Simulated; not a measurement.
**C2H8Se2Si: single points with varied inputs**

How do the results and run time of C2H8Se2Si respond when the settings are drawn wide?

Method: the settings change from run to run; program: unnamed code, Gaussian basis.

### Step 1. The molecule

The geometry comes from an earlier relaxation with PBE0-D4 in a triple-zeta def2 set; it is a stationary point, not always the lowest conformer.

SMILES `C[Se][SiH2][Se]C`, 13 atoms, charge 0, spin multiplicity 1.

Atoms are counted from 1 here; the program's logs count them from 0.

Bond lengths: C1–Se2 1.957 Å, C1–H6 1.088 Å, C1–H7 1.088 Å, C1–H8 1.089 Å, Se2–Si3 2.267 Å, Si3–Se4 2.267 Å, Si3–H9 1.486 Å, Si3–H10 1.486 Å, Se4–C5 1.957 Å, C5–H11 1.088 Å, C5–H12 1.088 Å, C5–H13 1.089 Å. Angles: Se2–C1–H6 106.6°, Se2–C1–H7 110.1°, Se2–C1–H8 109.6°, H6–C1–H7 109.9°, H6–C1–H8 110.0°, H7–C1–H8 110.6°, C1–Se2–Si3 97.1°, Se2–Si3–Se4 112.8°, Se2–Si3–H9 104.3°, Se2–Si3–H10 112.3°, Se4–Si3–H9 112.3°, Se4–Si3–H10 104.3°, H9–Si3–H10 110.9°, Si3–Se4–C5 97.1°, Se4–C5–H11 106.6°, Se4–C5–H12 110.1°, Se4–C5–H13 109.6°, H11–C5–H12 109.9° and more.

### Step 2. SPW92/aug-cc-pVDZ

Input file in.yaml:

```yaml
crystal:
  periodic: [false, false, false]
  atoms:
    - {symbol: C, position_ang: [-2.232828, 0.124882, 0.713785]}
    - {symbol: Se, position_ang: [-1.478766, -0.965033, -0.725538]}
    - {symbol: Si, position_ang: [0.500060, -1.426781, 0.280497]}
    - {symbol: Se, position_ang: [1.663709, 0.440118, 0.829735]}
    - {symbol: C, position_ang: [1.771705, 1.196025, -0.971686]}
    - {symbol: H, position_ang: [-3.126770, 0.596879, 0.310539]}
    - {symbol: H, position_ang: [-2.496706, -0.505011, 1.560630]}
    - {symbol: H, position_ang: [-1.512217, 0.884919, 1.011071]}
    - {symbol: H, position_ang: [1.223195, -2.274240, -0.702161]}
    - {symbol: H, position_ang: [0.324367, -2.143145, 1.569947]}
    - {symbol: H, position_ang: [2.144853, 2.212342, -0.860409]}
    - {symbol: H, position_ang: [2.459747, 0.613670, -1.580786]}
    - {symbol: H, position_ang: [0.780049, 1.210473, -1.420822]}
basis:
  gaussian: {orbitals: aug-cc-pVDZ}
hamiltonian: {xc: {name: SPW92}}
output: {forces: true}
```

The run is started by

```
> dft run in.yaml --threads 4 --pin off --events-out ev --progress --plain --max-ram 11315MiB
```

The program printed, cut to the lines that bear on the results:

```text
Functional definition: SPW92
  name "SPW92"
  cite "Dirac, Proc. Camb. Phil. Soc. 26, 376 (1930) doi:10.1017/S0305004100016108"
  cite "Slater, Phys. Rev. 81, 385 (1951) doi:10.1103/PhysRev.81.385"
  cite "Perdew & Wang, Phys. Rev. B 45, 13244 (1992) doi:10.1103/PhysRevB.45.13244"
[...]
2201 factors; their error is unknown
[...]
mean field -140542.14690341 eV, -5164.8286358118 hartree, gradient 7.5e-5 eV, S^2 0.000000; 0 other end points of the search recorded, 0 dependent functions left out
[...]
reference -140542.14701071 eV, -5164.8286397549 hartree; 51, 51 occupied and 166, 166 virtual orbitals, 2201 factors
Total energy: -140542.14701071 eV, -5164.8286397549 hartree
Atom 0 at    -2.232828     0.124882     0.713785 Å, force     0.239924    -0.356868    -0.389401 eV/Å
Atom 1 at    -1.478766    -0.965033    -0.725538 Å, force    -0.120290     0.051731    -0.123147 eV/Å
Atom 2 at     0.500060    -1.426781     0.280497 Å, force    -0.091805     0.262151    -0.051415 eV/Å
Atom 3 at     1.663709     0.440118     0.829735 Å, force     0.049169     0.151539     0.083228 eV/Å
Atom 4 at     1.771705     1.196025    -0.971686 Å, force    -0.020193    -0.270890     0.512619 eV/Å
Atom 5 at    -3.126770     0.596879     0.310539 Å, force    -0.471340     0.254063    -0.214953 eV/Å
Atom 6 at    -2.496706    -0.505011     1.560630 Å, force    -0.145237    -0.346138     0.461304 eV/Å
Atom 7 at    -1.512217     0.884919     1.011071 Å, force     0.442346     0.429896     0.158601 eV/Å
Atom 8 at     1.223195    -2.274240    -0.702161 Å, force     0.182668    -0.218534    -0.292574 eV/Å
Atom 9 at     0.324367    -2.143145     1.569947 Å, force    -0.046939    -0.169225     0.368639 eV/Å
Atom 10 at     2.144853     2.212342    -0.860409 Å, force     0.193326     0.540410     0.059062 eV/Å
Atom 11 at     2.459747     0.613670    -1.580786 Å, force     0.377802    -0.318538    -0.330963 eV/Å
Atom 12 at     0.780049     1.210473    -1.420822 Å, force    -0.589430    -0.009596    -0.241002 eV/Å
Dipole moment:    -0.066594     0.190300    -0.037333 e Å
```

Wall time 3.6 s (4 threads of Intel Xeon Platinum 8175M at 2.50GHz, shared host).

Largest force 0.637 eV/Å, dipole 0.98 D.

### Step 3. BLYP/aug-cc-pVTZ

Options: D3(BJ) with three-body dispersion.

Changes to in.yaml since step 2:

```diff
@@ -17,4 +17,3 @@
 basis:
-  gaussian: {orbitals: aug-cc-pVDZ}
-hamiltonian: {xc: {name: SPW92}}
-output: {forces: true}
+  gaussian: {orbitals: aug-cc-pVTZ}
+hamiltonian: {xc: {name: BLYP}, dispersion: d3bjatm}
```

Same command.

The program printed:

```text
Functional definition: BLYP
  name "BLYP"
  cite "Becke, Phys. Rev. A 38, 3098 (1988) doi:10.1103/PhysRevA.38.3098"
  cite "Lee, Yang & Parr, Phys. Rev. B 37, 785 (1988) doi:10.1103/PhysRevB.37.785"
  parameter beta = 0.0042
  parameter a = 0.04918
  parameter b = 0.132
  parameter c = 0.2533
  parameter d = 0.349
  exchange = b88_x(beta = beta)
  correlation = lyp_c(a = a, b = b, c = c, d = d)
2110 factors; their error is unknown
mean field evaluation 1: about -140767.4284 eV, gradient 9.2e1 eV
mean field evaluation 2: about -140729.3328 eV, gradient 1.4e2 eV
mean field evaluation 4: about -140786.4690 eV, gradient 9.3e0 eV
mean field evaluation 8: about -140786.7507 eV, gradient 2.9e-1 eV
mean field evaluation 16: about -140786.7148 eV, gradient 2.7e-4 eV
mean field -140786.71478349 eV, -5173.8163396304 hartree, gradient 6.5e-5 eV, S^2 0.000000; 0 other end points of the search recorded, 0 dependent functions left out
reference -140786.71527435 eV, -5173.8163576691 hartree; 51, 51 occupied and 393, 393 virtual orbitals, 2110 factors
Total energy: -140787.58683952 eV, -5173.8483870984 hartree
```

Run time: 10 s. Hardware: 4 threads of Intel Xeon Platinum 8175M at 2.50GHz, shared host; peak memory 1.2 GiB.

### Step 4. revPBE0/6-31G*

This run has D3(BJ) with three-body dispersion, high accuracy.

Changes to in.yaml since step 3:

```diff
@@ -17,3 +17,5 @@
 basis:
-  gaussian: {orbitals: aug-cc-pVTZ}
-hamiltonian: {xc: {name: BLYP}, dispersion: d3bjatm}
+  gaussian: {orbitals: "6-31G*"}
+hamiltonian: {xc: {name: revPBE0}, dispersion: d3bjatm}
+accuracy: high
+output: {forces: true}
```

Launched as before.

The program printed, cut to the lines that bear on the results:

```text
Functional definition: revPBE0
  name "revPBE0"
  cite "Zhang & Yang, Phys. Rev. Lett. 80, 890 (1998) doi:10.1103/PhysRevLett.80.890"
  cite "Adamo & Barone, J. Chem. Phys. 110, 6158 (1999) doi:10.1063/1.478522"
  cite "Perdew, Burke & Ernzerhof, Phys. Rev. Lett. 77, 3865 (1996) doi:10.1103/PhysRevLett.77.3865"
[...]
2877 factors; integrals over basis functions are off by at most 2.1e-8 eV
[...]
mean field -140755.39083875 eV, -5172.6652058933 hartree, gradient 4.0e-8 eV, S^2 0.000000; 0 other end points of the search recorded, 0 dependent functions left out
[...]
reference -140755.39084192 eV, -5172.6652060100 hartree; 51, 51 occupied and 84, 84 virtual orbitals, 2877 factors
Total energy: -140756.20680984 eV, -5172.6951922781 hartree
Atom 0 at    -2.232828     0.124882     0.713785 Å, force     0.000322     0.039392     0.064631 eV/Å
[...]
Atom 3 at     1.663709     0.440118     0.829735 Å, force     0.082428     0.025880     0.282323 eV/Å
Atom 4 at     1.771705     1.196025    -0.971686 Å, force    -0.016337     0.006533    -0.073544 eV/Å
Atom 5 at    -3.126770     0.596879     0.310539 Å, force    -0.086551     0.055280    -0.018032 eV/Å
Atom 6 at    -2.496706    -0.505011     1.560630 Å, force    -0.026135    -0.039766     0.095997 eV/Å
Atom 7 at    -1.512217     0.884919     1.011071 Å, force     0.035966     0.083057     0.045102 eV/Å
Atom 8 at     1.223195    -2.274240    -0.702161 Å, force     0.035958    -0.043175    -0.027086 eV/Å
Atom 9 at     0.324367    -2.143145     1.569947 Å, force    -0.005539    -0.043765     0.044132 eV/Å
Atom 10 at     2.144853     2.212342    -0.860409 Å, force     0.032820     0.098228    -0.012125 eV/Å
Atom 11 at     2.459747     0.613670    -1.580786 Å, force     0.055940    -0.045459    -0.079299 eV/Å
Atom 12 at     0.780049     1.210473    -1.420822 Å, force    -0.073131     0.023041    -0.065904 eV/Å
Dipole moment:    -0.066876     0.191110    -0.037495 e Å
```

Wall time 13 s (4 threads of Intel Xeon Platinum 8175M at 2.50GHz, shared host); peak memory 0.82 GiB.

Largest force 0.295 eV/Å, dipole 0.99 D.

### Step 5. PBE0/aug-cc-pVTZ

Options: D3(BJ) with three-body dispersion.

Changes to in.yaml since step 4:

```diff
@@ -17,5 +17,3 @@
 basis:
-  gaussian: {orbitals: "6-31G*"}
-hamiltonian: {xc: {name: revPBE0}, dispersion: d3bjatm}
-accuracy: high
-output: {forces: true}
+  gaussian: {orbitals: aug-cc-pVTZ}
+hamiltonian: {xc: {name: PBE0}, dispersion: d3bjatm}
```

Same command.

The program printed:

```text
Functional definition: PBE0
  name "PBE0"
  cite "Adamo & Barone, J. Chem. Phys. 110, 6158 (1999) doi:10.1063/1.478522"
  cite "Perdew, Burke & Ernzerhof, Phys. Rev. Lett. 77, 3865 (1996) doi:10.1103/PhysRevLett.77.3865"
  parent pbe
  parameter a = 0.25
  parameter kappa = 0.804
  parameter beta = 0.06672455060314922
  exchange = (1 - a)*pbe_x(kappa = kappa, mu = beta*pi^2/3) + a*exact_x
  correlation = pbe_c(beta = beta)
2208 factors; their error is unknown
mean field evaluation 1: about -140754.8126 eV, gradient 6.5e1 eV
mean field evaluation 2: about -140747.9895 eV, gradient 7.8e1 eV
mean field evaluation 4: about -140764.4125 eV, gradient 2.6e0 eV
mean field evaluation 8: about -140764.4263 eV, gradient 4.2e-2 eV
mean field evaluation 16: about -140765.0259 eV, gradient 4.7e-5 eV
mean field -140765.02588456 eV, -5173.0192872963 hartree, gradient 4.7e-5 eV, S^2 0.000000; 0 other end points of the search recorded, 0 dependent functions left out
reference -140765.02594168 eV, -5173.0192893952 hartree; 51, 51 occupied and 393, 393 virtual orbitals, 2208 factors
Total energy: -140765.38424650 eV, -5173.0324568543 hartree
```

It took 16 s on 4 threads of Intel Xeon Platinum 8175M at 2.50GHz, shared host; peak memory 2 GiB.

### Step 6. PBE0/STO-3G

Options: charge +1, multiplicity 2, coordinates scaled by 1.25.

Input file in.yaml:

```yaml
crystal:
  periodic: [false, false, false]
  atoms:
    - {symbol: C, position_ang: [-2.791035, 0.156103, 0.892231]}
    - {symbol: Se, position_ang: [-1.848457, -1.206291, -0.906922]}
    - {symbol: Si, position_ang: [0.625076, -1.783476, 0.350621]}
    - {symbol: Se, position_ang: [2.079637, 0.550147, 1.037169]}
    - {symbol: C, position_ang: [2.214631, 1.495032, -1.214608]}
    - {symbol: H, position_ang: [-3.908463, 0.746099, 0.388173]}
    - {symbol: H, position_ang: [-3.120882, -0.631263, 1.950787]}
    - {symbol: H, position_ang: [-1.890271, 1.106149, 1.263839]}
    - {symbol: H, position_ang: [1.528993, -2.842800, -0.877701]}
    - {symbol: H, position_ang: [0.405459, -2.678931, 1.962433]}
    - {symbol: H, position_ang: [2.681066, 2.765428, -1.075511]}
    - {symbol: H, position_ang: [3.074684, 0.767088, -1.975982]}
    - {symbol: H, position_ang: [0.975061, 1.513091, -1.776028]}
basis:
  gaussian: {orbitals: STO-3G}
total_charge: 1
magnetization: {spin_polarized: true, initial_magnetization: 1}
hamiltonian: {xc: {name: PBE0}}
output: {forces: true}
```

Same command.

The program printed, cut to the lines that bear on the results:

```text
Functional definition: PBE0
  name "PBE0"
  cite "Adamo & Barone, J. Chem. Phys. 110, 6158 (1999) doi:10.1063/1.478522"
  cite "Perdew, Burke & Ernzerhof, Phys. Rev. Lett. 77, 3865 (1996) doi:10.1103/PhysRevLett.77.3865"
  parent pbe
[...]
689 factors; integrals over basis functions are off by at most 3.9e-5 eV
[...]
mean field -139177.50436180 eV, -5114.6789473954 hartree, gradient 4.6e-6 eV, S^2 0.818406; 4 other end points of the search recorded, 0 dependent functions left out
[...]
reference -139177.50438773 eV, -5114.6789483482 hartree; 51, 50 occupied and 12, 13 virtual orbitals, 689 factors
Total energy: -139177.50438773 eV, -5114.6789483482 hartree
Atom 0 at    -2.791035     0.156103     0.892231 Å, force    -1.011525     1.127061     1.101632 eV/Å
Atom 1 at    -1.848457    -1.206291    -0.906922 Å, force     1.365860     1.851948     4.825767 eV/Å
[...]
Atom 3 at     2.079637     0.550147     1.037169 Å, force    -1.623272    -1.116192    -4.970181 eV/Å
Atom 4 at     2.214631     1.495032    -1.214608 Å, force     0.249033     1.052249    -1.529013 eV/Å
Atom 5 at    -3.908463     0.746099     0.388173 Å, force     4.703320    -2.554070     1.896933 eV/Å
Atom 6 at    -3.120882    -0.631263     1.950787 Å, force     1.490828     3.018256    -4.506363 eV/Å
Atom 7 at    -1.890271     1.106149     1.263839 Å, force    -3.551504    -4.026385    -1.706686 eV/Å
Atom 8 at     1.528993    -2.842800    -0.877701 Å, force    -2.218428     2.784445     3.048917 eV/Å
Atom 9 at     0.405459    -2.678931     1.962433 Å, force     0.431713     2.319444    -4.050224 eV/Å
Atom 10 at     2.681066     2.765428    -1.075511 Å, force    -1.947177    -5.322368    -0.351808 eV/Å
Atom 11 at     3.074684     0.767088    -1.975982 Å, force    -3.528563     2.805538     3.364204 eV/Å
Atom 12 at     0.975061     1.513091    -1.776028 Å, force     5.027925    -0.192393     2.533885 eV/Å
Dipole moment:     0.012956    -0.037003     0.007246 e Å
```

Wall time 4.4 s (4 threads of Intel Xeon Platinum 8175M at 2.50GHz, shared host).

Largest force 5.678 eV/Å, ⟨S²⟩ 0.818.

### Step 7. B97M-V/def2-TZVPD

This run has charge -1, multiplicity 2, a grid of angular degree 23.

Input file in.yaml:

```yaml
crystal:
  periodic: [false, false, false]
  atoms:
    - {symbol: C, position_ang: [-2.232828, 0.124882, 0.713785]}
    - {symbol: Se, position_ang: [-1.478766, -0.965033, -0.725538]}
    - {symbol: Si, position_ang: [0.500060, -1.426781, 0.280497]}
    - {symbol: Se, position_ang: [1.663709, 0.440118, 0.829735]}
    - {symbol: C, position_ang: [1.771705, 1.196025, -0.971686]}
    - {symbol: H, position_ang: [-3.126770, 0.596879, 0.310539]}
    - {symbol: H, position_ang: [-2.496706, -0.505011, 1.560630]}
    - {symbol: H, position_ang: [-1.512217, 0.884919, 1.011071]}
    - {symbol: H, position_ang: [1.223195, -2.274240, -0.702161]}
    - {symbol: H, position_ang: [0.324367, -2.143145, 1.569947]}
    - {symbol: H, position_ang: [2.144853, 2.212342, -0.860409]}
    - {symbol: H, position_ang: [2.459747, 0.613670, -1.580786]}
    - {symbol: H, position_ang: [0.780049, 1.210473, -1.420822]}
basis:
  gaussian: {orbitals: def2-TZVPD, final_grid: {core_spheres: 8, valence_spheres: 7, degree: 23}}
total_charge: -1
magnetization: {spin_polarized: true, initial_magnetization: 1}
hamiltonian: {xc: {name: B97M-V}}
```

Launched as before.

The program printed, cut to the lines that bear on the results:

```text
Functional definition: B97M-V
  name "B97M-V"
  cite "Mardirossian & Head-Gordon, J. Chem. Phys. 142, 074111 (2015) doi:10.1063/1.4907719"
  cite "Becke, J. Chem. Phys. 107, 8554 (1997) doi:10.1063/1.475007"
  cite "Vydrov & Van Voorhis, J. Chem. Phys. 133, 244103 (2010) doi:10.1063/1.3521275"
  # Of w^i u^j: cxij and so on, Table III.
[...]
  gx(w, u) = cx00 + cx01*u + cx02*u^2 + (cx10 + cx11*u)*w
  gss(w, u) = css00 + css02*u^2 + css10*w + (css32*w^3 + css42*w^4)*u^2
  gos(w, u) = cos00 + cos01*u + cos03*u^3 + cos10*w + cos32*w^3*u^2
[...]
      + integral(e_c_pw_mod_opposite_spin*gos(b97_w_opposite, b97_u_opposite)) + vv10(b, c)
1877 factors; their error is unknown
[...]
mean field -140757.92820453 eV, -5172.7584523660 hartree, gradient 1.2e-5 eV, S^2 0.752197; 11 other end points of the search recorded, 0 dependent functions left out
reference -140757.92829847 eV, -5172.7584558181 hartree; 52, 51 occupied and 251, 252 virtual orbitals, 1877 factors
Total energy: -140757.92829847 eV, -5172.7584558181 hartree
```

Run time: 77 s. Hardware: 4 threads of Intel Xeon Platinum 8175M at 2.50GHz, shared host; peak memory 1.8 GiB.

⟨S²⟩ 0.752.

### Step 8. PBEsol/def2-SVP

Options: charge +1, multiplicity 2, D3(BJ) with three-body dispersion, high accuracy, the search for lower states set to off.

Changes to in.yaml since step 7:

```diff
@@ -17,5 +17,7 @@
 basis:
-  gaussian: {orbitals: def2-TZVPD, final_grid: {core_spheres: 8, valence_spheres: 7, degree: 23}}
-total_charge: -1
+  gaussian: {orbitals: def2-SVP}
+total_charge: 1
 magnetization: {spin_polarized: true, initial_magnetization: 1}
-hamiltonian: {xc: {name: B97M-V}}
+hamiltonian: {xc: {name: PBEsol}, dispersion: d3bjatm}
+accuracy: high
+scf: {lower_state_search: off}
```

Same command.

The program printed, cut to the lines that bear on the results:

```text
Functional definition: PBEsol
  name "PBEsol"
  cite "Perdew et al., Phys. Rev. Lett. 100, 136406 (2008) doi:10.1103/PhysRevLett.100.136406"
  cite "Perdew, Burke & Ernzerhof, Phys. Rev. Lett. 77, 3865 (1996) doi:10.1103/PhysRevLett.77.3865"
  parent pbesol
[...]
3296 factors; integrals over basis functions are off by at most 3.8e-8 eV
[...]
mean field -140615.56547656 eV, -5167.5267186099 hartree, gradient 1.4e-8 eV, S^2 0.751980; 0 other end points of the search recorded, 0 dependent functions left out
reference -140615.56548041 eV, -5167.5267187515 hartree; 51, 50 occupied and 99, 100 virtual orbitals, 3296 factors
Total energy: -140615.74680264 eV, -5167.5333822206 hartree
Checks for a lower state left out: stability, starts, cluster_reference, orbital_swaps, neighbouring_geometries, increment
```

Run time: 8 s. Hardware: 4 threads of Intel Xeon Platinum 8175M at 2.50GHz, shared host.

⟨S²⟩ 0.752.

### Step 9. revPBE0/def2-TZVPD

This run has D4 dispersion.

Changes to in.yaml since step 8:

```diff
@@ -17,7 +17,3 @@
 basis:
-  gaussian: {orbitals: def2-SVP}
-total_charge: 1
-magnetization: {spin_polarized: true, initial_magnetization: 1}
-hamiltonian: {xc: {name: PBEsol}, dispersion: d3bjatm}
-accuracy: high
-scf: {lower_state_search: off}
+  gaussian: {orbitals: def2-TZVPD}
+hamiltonian: {xc: {name: revPBE0}, dispersion: d4}
```

The command is unchanged.

The program printed, cut to the lines that bear on the results:

```text
Functional definition: revPBE0
  name "revPBE0"
  cite "Zhang & Yang, Phys. Rev. Lett. 80, 890 (1998) doi:10.1103/PhysRevLett.80.890"
  cite "Adamo & Barone, J. Chem. Phys. 110, 6158 (1999) doi:10.1063/1.478522"
  cite "Perdew, Burke & Ernzerhof, Phys. Rev. Lett. 77, 3865 (1996) doi:10.1103/PhysRevLett.77.3865"
[...]
1958 factors; their error is unknown
[...]
mean field -140772.94527982 eV, -5173.3103197041 hartree, gradient 4.1e-5 eV, S^2 0.000000; 0 other end points of the search recorded, 0 dependent functions left out
reference -140772.94534433 eV, -5173.3103220747 hartree; 51, 51 occupied and 252, 252 virtual orbitals, 1958 factors
Total energy: -140773.81156961 eV, -5173.3421552667 hartree
```

It took 8.5 s on 4 threads of Intel Xeon Platinum 8175M at 2.50GHz, shared host; peak memory 1.1 GiB.

### Step 10. PBE0/def2-mTZVPP

This run has charge -1, multiplicity 2, D4 dispersion.

Changes to in.yaml since step 9:

```diff
@@ -17,3 +17,6 @@
 basis:
-  gaussian: {orbitals: def2-TZVPD}
-hamiltonian: {xc: {name: revPBE0}, dispersion: d4}
+  gaussian: {orbitals: def2-mTZVPP}
+total_charge: -1
+magnetization: {spin_polarized: true, initial_magnetization: 1}
+hamiltonian: {xc: {name: PBE0}, dispersion: d4}
+output: {forces: true}
```

Launched as before.

The program printed, cut to the lines that bear on the results:

```text
Functional definition: PBE0
  name "PBE0"
  cite "Adamo & Barone, J. Chem. Phys. 110, 6158 (1999) doi:10.1063/1.478522"
  cite "Perdew, Burke & Ernzerhof, Phys. Rev. Lett. 77, 3865 (1996) doi:10.1103/PhysRevLett.77.3865"
  parent pbe
[...]
1648 factors; integrals over basis functions are off by at most 1.3e-3 eV
[...]
mean field -140760.91258848 eV, -5172.8681264533 hartree, gradient 1.5e-5 eV, S^2 0.754461; 5 other end points of the search recorded, 0 dependent functions left out
[...]
reference -140760.91262309 eV, -5172.8681277252 hartree; 52, 51 occupied and 125, 126 virtual orbitals, 1648 factors
Total energy: -140761.27794809 eV, -5172.8815531711 hartree
Atom 0 at    -2.232828     0.124882     0.713785 Å, force     0.207004     0.357480     0.327607 eV/Å
Atom 1 at    -1.478766    -0.965033    -0.725538 Å, force    -1.668154    -0.948180    -1.726513 eV/Å
[...]
Atom 3 at     1.663709     0.440118     0.829735 Å, force     1.683568     0.904237     1.735192 eV/Å
Atom 4 at     1.771705     1.196025    -0.971686 Å, force    -0.340078     0.022894    -0.402163 eV/Å
Atom 5 at    -3.126770     0.596879     0.310539 Å, force    -0.064172    -0.007810    -0.044471 eV/Å
Atom 6 at    -2.496706    -0.505011     1.560630 Å, force    -0.008864    -0.010160     0.083793 eV/Å
Atom 7 at    -1.512217     0.884919     1.011071 Å, force     0.095073     0.120404     0.183693 eV/Å
Atom 8 at     1.223195    -2.274240    -0.702161 Å, force     0.057277    -0.242265    -0.063165 eV/Å
Atom 9 at     0.324367    -2.143145     1.569947 Å, force     0.093394    -0.188263     0.147605 eV/Å
Atom 10 at     2.144853     2.212342    -0.860409 Å, force     0.050061     0.048066     0.036550 eV/Å
Atom 11 at     2.459747     0.613670    -1.580786 Å, force     0.023010    -0.030366    -0.075889 eV/Å
Atom 12 at     0.780049     1.210473    -1.420822 Å, force    -0.125874    -0.032424    -0.200951 eV/Å
Dipole moment:    -0.117722     0.336336    -0.065981 e Å
```

Run time: 17 s. Hardware: 4 threads of Intel Xeon Platinum 8175M at 2.50GHz, shared host; peak memory 0.92 GiB.

Largest force 2.581 eV/Å, ⟨S²⟩ 0.754.

### Step 11. The runs in one table

| level | charge | multiplicity | geometry | functions | energy (eV) | time |
| --- | --- | --- | --- | --- | --- | --- |
| SPW92/aug-cc-pVDZ | 0 | 1 | relaxed | 217 | -140542.147 | 3.6 s |
| BLYP/aug-cc-pVTZ | 0 | 1 | relaxed | 444 | -140787.587 | 10 s |
| revPBE0/6-31G* | 0 | 1 | relaxed | 135 | -140756.207 | 13 s |
| PBE0/aug-cc-pVTZ | 0 | 1 | relaxed | 444 | -140765.384 | 16 s |
| PBE0/STO-3G | 1 | 2 | scaled | 63 | -139177.504 | 4.4 s |
| B97M-V/def2-TZVPD | -1 | 2 | relaxed | 303 | -140757.928 | 77 s |
| PBEsol/def2-SVP | 1 | 2 | relaxed | 150 | -140615.747 | 8 s |
| revPBE0/def2-TZVPD | 0 | 1 | relaxed | 303 | -140773.812 | 8.5 s |
| PBE0/def2-mTZVPP | -1 | 2 | relaxed | 177 | -140761.278 | 17 s |

### Step 12. Results

| quantity | value |
| --- | --- |
| runs | 9 |
| quickest | SPW92/aug-cc-pVDZ, 3.6 s |
| slowest | B97M-V/def2-TZVPD, 77 s |
| spread of total energies, same state and geometry | 245.4 eV |
| dipole, same state and geometry | 0.98 to 0.99 D |

What this shows: B97M-V/def2-TZVPD took 21 times as long as SPW92/aug-cc-pVDZ. The jobs differ in tasks and options as well as level. Total energies at one charge and spin differ by 245 eV between levels, so only differences within one level mean anything. At the PBE0-D4/def2-TZVP geometry and in the same state, the sound runs without point charges leave forces up to 0.64 eV/Å (SPW92/aug-cc-pVDZ).
